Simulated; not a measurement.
**CH5ClSeSn: one molecule under many settings**

How do the results and run time of CH5ClSeSn respond when the settings are drawn wide?

Computed with an electronic-structure code, Gaussian basis. Level: the settings change from run to run.

**1. The molecule**

The structure was relaxed beforehand with PBE0-D4 in a triple-zeta def2 set. Sn takes a core potential in def2 sets; no spin-orbit term is included.

SMILES `C[Se][SnH2][Cl]`, 9 atoms, charge 0, spin multiplicity 1.

Atoms are counted from 1 here; the program's logs count them from 0.

Bond lengths: C1–Se2 1.960 Å, C1–H5 1.089 Å, C1–H6 1.088 Å, C1–H7 1.088 Å, Se2–Sn3 2.501 Å, Sn3–Cl4 2.342 Å, Sn3–H8 1.704 Å, Sn3–H9 1.700 Å. Angles: Se2–C1–H5 105.9°, Se2–C1–H6 110.0°, Se2–C1–H7 110.7°, H5–C1–H6 109.6°, H5–C1–H7 109.6°, H6–C1–H7 110.9°, C1–Se2–Sn3 96.2°, Se2–Sn3–Cl4 107.3°, Se2–Sn3–H8 112.1°, Se2–Sn3–H9 110.5°, Cl4–Sn3–H8 103.8°, Cl4–Sn3–H9 107.5°, H8–Sn3–H9 115.1°.

**2. B97/ANO-RCC-VTZP**

in.yaml reads:

```yaml
crystal:
  periodic: [false, false, false]
  atoms:
    - {symbol: C, position_ang: [-0.973262, 0.663253, -1.206467]}
    - {symbol: Se, position_ang: [-0.683015, -1.224619, -0.765235]}
    - {symbol: Sn, position_ang: [0.790226, -0.815071, 1.213975]}
    - {symbol: Cl, position_ang: [2.633548, 0.420607, 0.465861]}
    - {symbol: H, position_ang: [-1.575936, 0.667658, -2.113138]}
    - {symbol: H, position_ang: [-0.020558, 1.152068, -1.398257]}
    - {symbol: H, position_ang: [-1.514091, 1.165746, -0.407289]}
    - {symbol: H, position_ang: [0.054182, 0.208954, 2.360148]}
    - {symbol: H, position_ang: [1.377404, -2.284796, 1.833401]}
basis:
  gaussian: {orbitals: ANO-RCC-VTZP}
hamiltonian: {xc: {name: B97}}
output: {forces: true}
```

On the command line:

```bash
dft run in.yaml --threads 4 --pin off --events-out ev --progress --plain --max-ram 10444MiB
```

The program printed, shortened:

```text
Functional definition: B97
  name "B97"
  cite "Becke, J. Chem. Phys. 107, 8554 (1997) doi:10.1063/1.475007"
[...]
      + integral(e_c_pw_opposite_spin*poly(b97_u_opposite, cos0, cos1, cos2))
2076 factors; their error is unknown
[...]
mean field -247866.71171518 eV, -9108.9336454413 hartree, gradient 2.8e-5 eV, S^2 0.000000; 0 other end points of the search recorded, 0 dependent functions left out
[...]
reference -247866.71176938 eV, -9108.9336474331 hartree; 56, 56 occupied and 189, 189 virtual orbitals, 2076 factors
Total energy: -247866.71176938 eV, -9108.9336474331 hartree
Relativity: scalar
Atom 0 at    -0.973262     0.663253    -1.206467 Å, force    -0.051680     0.298372    -0.077505 eV/Å
Atom 1 at    -0.683015    -1.224619    -0.765235 Å, force    -0.124501    -0.354893    -0.144017 eV/Å
Atom 2 at     0.790226    -0.815071     1.213975 Å, force    -0.102526    -0.115949     0.210138 eV/Å
Atom 3 at     2.633548     0.420607     0.465861 Å, force     0.305146     0.184656    -0.088293 eV/Å
Atom 4 at    -1.575936     0.667658    -2.113138 Å, force    -0.007719    -0.005211    -0.009343 eV/Å
Atom 5 at    -0.020558     1.152068    -1.398257 Å, force    -0.009569     0.010826    -0.008498 eV/Å
Atom 6 at    -1.514091     1.165746    -0.407289 Å, force    -0.005920     0.011883     0.000815 eV/Å
Atom 7 at     0.054182     0.208954     2.360148 Å, force    -0.036801     0.055284     0.075298 eV/Å
Atom 8 at     1.377404    -2.284796     1.833401 Å, force     0.033570    -0.084968     0.041405 eV/Å
Dipole moment:    -0.407796     0.004115     0.120584 e Å
```

Run time: 24 s. Hardware: 4 threads of Arm Neoverse V2, shared host; peak memory 1.4 GiB.

Largest force 0.403 eV/Å, dipole 2.04 D.

**3. PBE0-DH/def2-mTZVPP**

Set apart from the defaults: charge +1, multiplicity 2, density fitting with def2-universal-jkfit, the search for lower states set to light.

in.yaml: that of step 2 with these lines changed.

```diff
@@ -13,4 +13,7 @@
 basis:
-  gaussian: {orbitals: ANO-RCC-VTZP}
-hamiltonian: {xc: {name: B97}}
+  gaussian: {orbitals: def2-mTZVPP, fitting: {mean_field: def2-universal-jkfit}}
+total_charge: 1
+magnetization: {spin_polarized: true, initial_magnetization: 1}
+hamiltonian: {xc: {name: PBE0-DH}}
+scf: {lower_state_search: light}
 output: {forces: true}
```

The command is unchanged.

The program printed, shortened:

```text
Functional definition: PBE0-DH
  name "PBE0-DH"
  cite "Brémond & Adamo, J. Chem. Phys. 135, 024106 (2011) doi:10.1063/1.3604569"
  cite "Perdew, Burke & Ernzerhof, Phys. Rev. Lett. 77, 3865 (1996) doi:10.1103/PhysRevLett.77.3865"
[...]
777 factors; integrals over basis functions are off by at most 4.3e-1 eV
[...]
mean field -84794.12816993 eV, -3116.1267347205 hartree, gradient 4.7e-6 eV, S^2 0.755933; 2 other end points of the search recorded, 0 dependent functions left out
19 core orbitals not correlated: weight in the atoms' cores, before any rotation towards them, 1.000 or more for the frozen orbitals, at most 0.000 for the correlated occupied ones
reference -84794.12819227 eV, -3116.1267355413 hartree; 23, 22 occupied and 101, 102 virtual orbitals, 777 factors
second order -22.02165481 eV of doubles, -0.00000000 eV of singles
[...]
Total energy: -84796.88089912 eV, -3116.2278956523 hartree
Atom 0 at    -0.973262     0.663253    -1.206467 Å, force    -0.275718    -0.226621    -0.516534 eV/Å
Atom 1 at    -0.683015    -1.224619    -0.765235 Å, force    -0.731822     0.452176    -1.031199 eV/Å
Atom 2 at     0.790226    -0.815071     1.213975 Å, force     1.849528     0.460893     2.038220 eV/Å
Atom 3 at     2.633548     0.420607     0.465861 Å, force    -0.627500    -0.344793    -0.149057 eV/Å
Atom 4 at    -1.575936     0.667658    -2.113138 Å, force     0.048996    -0.020064     0.091469 eV/Å
Atom 5 at    -0.020558     1.152068    -1.398257 Å, force     0.134946    -0.099441     0.145539 eV/Å
Atom 6 at    -1.514091     1.165746    -0.407289 Å, force     0.074781    -0.134754     0.170049 eV/Å
Atom 7 at     0.054182     0.208954     2.360148 Å, force    -0.230533    -0.180123    -0.411375 eV/Å
Atom 8 at     1.377404    -2.284796     1.833401 Å, force    -0.242677     0.092728    -0.337112 eV/Å
Dipole moment:    -1.000165    -0.039236    -0.383974 e Å
```

It took 12 s on 4 threads of Arm Neoverse V2, shared host; peak memory 0.5 GiB.

Largest force 2.791 eV/Å, ⟨S²⟩ 0.756.

**4. HF/def2-TZVPD**

This run has charge +1, multiplicity 2, coordinates scaled by 1.25, relativity set to none, the search for lower states set to off.

in.yaml reads:

```yaml
crystal:
  periodic: [false, false, false]
  atoms:
    - {symbol: C, position_ang: [-1.216578, 0.829066, -1.508084]}
    - {symbol: Se, position_ang: [-0.853769, -1.530774, -0.956544]}
    - {symbol: Sn, position_ang: [0.987782, -1.018839, 1.517469]}
    - {symbol: Cl, position_ang: [3.291936, 0.525759, 0.582326]}
    - {symbol: H, position_ang: [-1.969920, 0.834572, -2.641422]}
    - {symbol: H, position_ang: [-0.025697, 1.440085, -1.747821]}
    - {symbol: H, position_ang: [-1.892613, 1.457182, -0.509111]}
    - {symbol: H, position_ang: [0.067728, 0.261193, 2.950185]}
    - {symbol: H, position_ang: [1.721755, -2.855995, 2.291752]}
basis:
  gaussian: {orbitals: def2-TZVPD}
total_charge: 1
magnetization: {spin_polarized: true, initial_magnetization: 1}
hamiltonian: {xc: {name: HF}, pseudopotentials: {relativity: none}}
scf: {lower_state_search: off}
output: {forces: true}
```

The command is unchanged.

The program printed, shortened:

```text
Functional definition: HF
  name "HF"
  cite "Fock, Z. Phys. 61, 126 (1930) doi:10.1007/BF01340294"
  parent pbe
[...]
1919 factors; their error is unknown
[...]
mean field -84709.13038453 eV, -3113.0031237206 hartree, gradient 3.0e-6 eV, S^2 1.702795; 0 other end points of the search recorded, 0 dependent functions left out
[...]
reference -84709.13038453 eV, -3113.0031237206 hartree; 42, 41 occupied and 199, 200 virtual orbitals, 1919 factors
Total energy: -84709.13038453 eV, -3113.0031237206 hartree
Atom 0 at    -1.216578     0.829066    -1.508084 Å, force    -0.847837     3.846660    -1.414855 eV/Å
Atom 1 at    -0.853769    -1.530774    -0.956544 Å, force     0.404369     2.257602     0.499145 eV/Å
Atom 2 at     0.987782    -1.018839     1.517469 Å, force     1.153275     1.238670     1.010693 eV/Å
Atom 3 at     3.291936     0.525759     0.582326 Å, force    -2.069923    -1.376725     0.643783 eV/Å
Atom 4 at    -1.969920     0.834572    -2.641422 Å, force     2.886799    -0.413950     4.361625 eV/Å
Atom 5 at    -0.025697     1.440085    -1.747821 Å, force    -4.322894    -2.696041     1.054663 eV/Å
Atom 6 at    -1.892613     1.457182    -0.509111 Å, force     2.605783    -2.765277    -3.557401 eV/Å
Atom 7 at     0.067728     0.261193     2.950185 Å, force     0.859000    -1.501580    -1.806741 eV/Å
Atom 8 at     1.721755    -2.855995     2.291752 Å, force    -0.668572     1.410640    -0.790912 eV/Å
Dipole moment:    -1.112600    -0.150895    -0.066595 e Å
Checks for a lower state left out: stability, starts, cluster_reference, orbital_swaps, neighbouring_geometries, increment
```

It took 9.5 s on 4 threads of Arm Neoverse V2, shared host; peak memory 1.1 GiB.

Largest force 5.247 eV/Å, ⟨S²⟩ 1.703. The spin excess of 0.95 shows a contaminated determinant.

**5. wB97M-V/def2-mTZVP**

Set apart from the defaults: multiplicity 3.

in.yaml reads:

```yaml
crystal:
  periodic: [false, false, false]
  atoms:
    - {symbol: C, position_ang: [-0.973262, 0.663253, -1.206467]}
    - {symbol: Se, position_ang: [-0.683015, -1.224619, -0.765235]}
    - {symbol: Sn, position_ang: [0.790226, -0.815071, 1.213975]}
    - {symbol: Cl, position_ang: [2.633548, 0.420607, 0.465861]}
    - {symbol: H, position_ang: [-1.575936, 0.667658, -2.113138]}
    - {symbol: H, position_ang: [-0.020558, 1.152068, -1.398257]}
    - {symbol: H, position_ang: [-1.514091, 1.165746, -0.407289]}
    - {symbol: H, position_ang: [0.054182, 0.208954, 2.360148]}
    - {symbol: H, position_ang: [1.377404, -2.284796, 1.833401]}
basis:
  gaussian: {orbitals: def2-mTZVP}
magnetization: {spin_polarized: true, initial_magnetization: 2}
hamiltonian: {xc: {name: wB97M-V}}
output: {forces: true}
```

The command is unchanged.

The program printed:

```text
Functional definition: wB97M-V
  name "wB97M-V"
  cite "Mardirossian & Head-Gordon, J. Chem. Phys. 144, 214110 (2016) doi:10.1063/1.4952647"
  cite "Becke, J. Chem. Phys. 107, 8554 (1997) doi:10.1063/1.475007"
  cite "Vydrov & Van Voorhis, J. Chem. Phys. 133, 244103 (2010) doi:10.1063/1.3521275"
  # Of w^i u^j: cxij and so on, Table III.
  parameter omega = 0.3/bohr
  parameter cx = 0.15
  parameter cx01 = 1.007
  parameter cx10 = 0.259
  parameter css00 = 0.443
  parameter css04 = -1.437
  parameter css10 = -4.535
  parameter css20 = -3.390
  parameter css43 = 4.278
  parameter cos00 = 1.000
  parameter cos10 = 1.358
  parameter cos20 = 2.924
  parameter cos21 = -8.812
  parameter cos60 = -1.390
  parameter cos61 = 9.142
  parameter b = 6.0
  parameter c = 0.01
  gx(w, u) = 1 - cx + cx01*u + cx10*w
  gss(w, u) = css00 + css04*u^4 + css10*w + css20*w^2 + css43*w^4*u^3
  gos(w, u) = cos00 + cos10*w + (cos20 + cos21*u)*w^2 + (cos60 + cos61*u)*w^6
  exchange = spin_sum(e_x_unif_sr(omega)*gx(b97_w, b97_u_x)) + cx*exact_x_sr(omega) + exact_x_lr(omega)
  correlation = spin_sum(e_c_pw_mod_same_spin*gss(b97_w, b97_u_same))
      + integral(e_c_pw_mod_opposite_spin*gos(b97_w_opposite, b97_u_opposite)) + vv10(b, c)
1299 factors; integrals over basis functions are off by at most 1.0e-3 eV
354 factors; integrals over basis functions are off by at most 5.2e-6 eV
mean field evaluation 1: about -84809.5135 eV, gradient 2.8e1 eV
mean field evaluation 2: about -84810.3615 eV, gradient 2.5e1 eV
mean field evaluation 4: about -84813.3807 eV, gradient 1.2e0 eV
mean field evaluation 8: about -84813.5469 eV, gradient 4.9e-1 eV
mean field evaluation 16: about -84813.6138 eV, gradient 6.5e-2 eV
mean field evaluation 32: about -84813.6141 eV, gradient 5.0e-4 eV
mean field -84813.61409995 eV, -3116.8428294407 hartree, gradient 3.3e-6 eV, S^2 2.006850; 6 other end points of the search recorded, 0 dependent functions left out
the calculation of the forces begins
reference -84813.61415794 eV, -3116.8428315719 hartree; 43, 41 occupied and 85, 87 virtual orbitals, 1299 factors
Total energy: -84813.61415794 eV, -3116.8428315719 hartree
Atom 0 at    -0.973262     0.663253    -1.206467 Å, force     0.010115    -0.253251    -0.192511 eV/Å
Atom 1 at    -0.683015    -1.224619    -0.765235 Å, force    -3.074371    -1.147697    -3.694281 eV/Å
Atom 2 at     0.790226    -0.815071     1.213975 Å, force     1.457582     0.955368     2.413304 eV/Å
Atom 3 at     2.633548     0.420607     0.465861 Å, force     1.375096     0.748525    -0.236073 eV/Å
Atom 4 at    -1.575936     0.667658    -2.113138 Å, force     0.061174    -0.020974     0.110551 eV/Å
Atom 5 at    -0.020558     1.152068    -1.398257 Å, force     0.158619     0.009212     0.229009 eV/Å
Atom 6 at    -1.514091     1.165746    -0.407289 Å, force     0.137071    -0.044888     0.184479 eV/Å
Atom 7 at     0.054182     0.208954     2.360148 Å, force    -0.160764     0.066111     0.862622 eV/Å
Atom 8 at     1.377404    -2.284796     1.833401 Å, force     0.035479    -0.312406     0.322900 eV/Å
Dipole moment:    -0.893228    -0.122184    -0.374714 e Å
```

Run time: 44 s. Hardware: 4 threads of Arm Neoverse V2, shared host; peak memory 0.82 GiB.

Largest force 4.941 eV/Å, dipole 4.69 D, ⟨S²⟩ 2.007.

**6. BLYP/x2c-TZVPPall**

This run has finite nuclei, D4 dispersion, high accuracy.

in.yaml: that of step 5 with these lines changed.

```diff
@@ -13,5 +13,5 @@
 basis:
-  gaussian: {orbitals: def2-mTZVP}
-magnetization: {spin_polarized: true, initial_magnetization: 2}
-hamiltonian: {xc: {name: wB97M-V}}
+  gaussian: {orbitals: x2c-TZVPPall, nuclear_model: gaussian}
+hamiltonian: {xc: {name: BLYP}, dispersion: d4}
+accuracy: high
 output: {forces: true}
```

The command is unchanged.

The program printed, shortened:

```text
Functional definition: BLYP
  name "BLYP"
  cite "Becke, Phys. Rev. A 38, 3098 (1988) doi:10.1103/PhysRevA.38.3098"
  cite "Lee, Yang & Parr, Phys. Rev. B 37, 785 (1988) doi:10.1103/PhysRevB.37.785"
[...]
4279 factors; integrals over basis functions are off by at most 3.2e-8 eV
[...]
mean field -247881.18998567 eV, -9109.4657120683 hartree, gradient 4.2e-8 eV, S^2 0.000000; 0 other end points of the search recorded, 0 dependent functions left out
[...]
reference -247881.19004583 eV, -9109.4657142788 hartree; 56, 56 occupied and 195, 195 virtual orbitals, 4279 factors
Total energy: -247881.71591307 eV, -9109.4850395436 hartree
Relativity: scalar
Atom 0 at    -0.973262     0.663253    -1.206467 Å, force    -0.064887     0.481702    -0.112664 eV/Å
Atom 1 at    -0.683015    -1.224619    -0.765235 Å, force    -0.234927    -0.751269    -0.299829 eV/Å
Atom 2 at     0.790226    -0.815071     1.213975 Å, force    -0.163506    -0.181245     0.341837 eV/Å
Atom 3 at     2.633548     0.420607     0.465861 Å, force     0.536164     0.360396    -0.211065 eV/Å
Atom 4 at    -1.575936     0.667658    -2.113138 Å, force    -0.080216     0.008433    -0.117405 eV/Å
Atom 5 at    -0.020558     1.152068    -1.398257 Å, force     0.098402     0.080881    -0.021329 eV/Å
Atom 6 at    -1.514091     1.165746    -0.407289 Å, force    -0.062634     0.089845     0.091617 eV/Å
Atom 7 at     0.054182     0.208954     2.360148 Å, force    -0.119850     0.166822     0.209205 eV/Å
Atom 8 at     1.377404    -2.284796     1.833401 Å, force     0.091455    -0.255565     0.119634 eV/Å
Dipole moment:    -0.384293     0.001961     0.091540 e Å
```

It took 19 s on 4 threads of Arm Neoverse V2, shared host; peak memory 1.5 GiB.

Largest force 0.842 eV/Å, dipole 1.90 D.

**7. PBE0-DH/def2-TZVPP**

This run has charge -1, multiplicity 2.

in.yaml: that of step 6 with these lines changed.

```diff
@@ -13,5 +13,5 @@
 basis:
-  gaussian: {orbitals: x2c-TZVPPall, nuclear_model: gaussian}
-hamiltonian: {xc: {name: BLYP}, dispersion: d4}
-accuracy: high
-output: {forces: true}
+  gaussian: {orbitals: def2-TZVPP}
+total_charge: -1
+magnetization: {spin_polarized: true, initial_magnetization: 1}
+hamiltonian: {xc: {name: PBE0-DH}}
```

Launched as before.

The program printed, shortened:

```text
Functional definition: PBE0-DH
  name "PBE0-DH"
  cite "Brémond & Adamo, J. Chem. Phys. 135, 024106 (2011) doi:10.1063/1.3604569"
  cite "Perdew, Burke & Ernzerhof, Phys. Rev. Lett. 77, 3865 (1996) doi:10.1103/PhysRevLett.77.3865"
[...]
1605 factors; integrals over basis functions are off by at most 9.9e-4 eV
[...]
mean field -84802.70317576 eV, -3116.4418603725 hartree, gradient 6.7e-6 eV, S^2 0.756305; 6 other end points of the search recorded, 0 dependent functions left out
19 core orbitals not correlated: weight in the atoms' cores, before any rotation towards them, 1.000 or more for the frozen orbitals, at most 0.000 for the correlated occupied ones
reference -84802.70320244 eV, -3116.4418613530 hartree; 24, 23 occupied and 198, 199 virtual orbitals, 1605 factors
second order -33.17072789 eV of doubles, -0.00000000 eV of singles
Total energy: -84806.84954343 eV, -3116.5942365737 hartree
```

Run time: 24 s. Hardware: 4 threads of Arm Neoverse V2, shared host; peak memory 0.99 GiB.

⟨S²⟩ 0.756.

**8. PBE0-DH/ANO-RCC-VTZP**

in.yaml: that of step 7 with these lines changed.

```diff
@@ -13,5 +13,4 @@
 basis:
-  gaussian: {orbitals: def2-TZVPP}
-total_charge: -1
-magnetization: {spin_polarized: true, initial_magnetization: 1}
+  gaussian: {orbitals: ANO-RCC-VTZP}
 hamiltonian: {xc: {name: PBE0-DH}}
+output: {forces: true}
```

Launched as before.

The program printed, shortened:

```text
Functional definition: PBE0-DH
  name "PBE0-DH"
  cite "Brémond & Adamo, J. Chem. Phys. 135, 024106 (2011) doi:10.1063/1.3604569"
  cite "Perdew, Burke & Ernzerhof, Phys. Rev. Lett. 77, 3865 (1996) doi:10.1103/PhysRevLett.77.3865"
[...]
1632 factors; integrals over basis functions are off by at most 1.2e-3 eV
[...]
mean field -247839.72082731 eV, -9107.9417486071 hartree, gradient 4.3e-6 eV, S^2 0.000000; 0 other end points of the search recorded, 0 dependent functions left out
33 core orbitals not correlated: weight in the atoms' cores, before any rotation towards them, 1.000 or more for the frozen orbitals, at most 0.000 for the correlated occupied ones
reference -247839.72087070 eV, -9107.9417502019 hartree; 23, 23 occupied and 189, 189 virtual orbitals, 1632 factors
second order -36.64323824 eV of doubles, -0.00000000 eV of singles
[...]
Total energy: -247844.30127548 eV, -9108.1100769728 hartree
Relativity: scalar
Atom 0 at    -0.973262     0.663253    -1.206467 Å, force     0.002473     0.017351     0.004162 eV/Å
Atom 1 at    -0.683015    -1.224619    -0.765235 Å, force     0.058808     0.181171     0.073342 eV/Å
Atom 2 at     0.790226    -0.815071     1.213975 Å, force    -0.019617     0.023841    -0.037551 eV/Å
Atom 3 at     2.633548     0.420607     0.465861 Å, force    -0.089719    -0.068980     0.043493 eV/Å
Atom 4 at    -1.575936     0.667658    -2.113138 Å, force     0.084029    -0.023075     0.126755 eV/Å
Atom 5 at    -0.020558     1.152068    -1.398257 Å, force    -0.129011    -0.079954     0.029039 eV/Å
Atom 6 at    -1.514091     1.165746    -0.407289 Å, force     0.077118    -0.083782    -0.104958 eV/Å
Atom 7 at     0.054182     0.208954     2.360148 Å, force     0.054154    -0.072906    -0.084043 eV/Å
Atom 8 at     1.377404    -2.284796     1.833401 Å, force    -0.038235     0.106333    -0.050239 eV/Å
Dipole moment:    -0.410867     0.008875     0.137776 e Å
```

It took 47 s on 4 threads of Arm Neoverse V2, shared host; peak memory 1.3 GiB.

Largest force 0.204 eV/Å, dipole 2.08 D.

**9. All runs side by side**

```csv
level,charge,multiplicity,geometry,functions,energy (eV),time
B97/ANO-RCC-VTZP,0,1,relaxed,245,-247866.712,24 s
PBE0-DH/def2-mTZVPP,1,2,relaxed,143,-84796.881,12 s
HF/def2-TZVPD,1,2,scaled,241,-84709.130,9.5 s
wB97M-V/def2-mTZVP,0,3,relaxed,128,-84813.614,44 s
BLYP/x2c-TZVPPall,0,1,relaxed,251,-247881.716,19 s
PBE0-DH/def2-TZVPP,-1,2,relaxed,241,-84806.850,24 s
PBE0-DH/ANO-RCC-VTZP,0,1,relaxed,245,-247844.301,47 s
```

**10. What came out**

| quantity | value |
| --- | --- |
| runs | 7 |
| quickest | HF/def2-TZVPD, 9.5 s |
| slowest | PBE0-DH/ANO-RCC-VTZP, 47 s |
| spread of total energies, same state and geometry | 37.4 eV |
| dipole, same state and geometry | 1.90 to 2.08 D |

**Reading.** PBE0-DH/ANO-RCC-VTZP took 5 times as long as HF/def2-TZVPD. The jobs differ in tasks and options as well as level. The totals spread over 37 eV; they can't be compared across methods or bases. At the PBE0-D4/def2-TZVP geometry and in the same state, the sound runs without point charges leave forces up to 0.84 eV/Å (BLYP/x2c-TZVPPall). At that geometry and state the dipole changes by 10 % between the lowest and highest value.
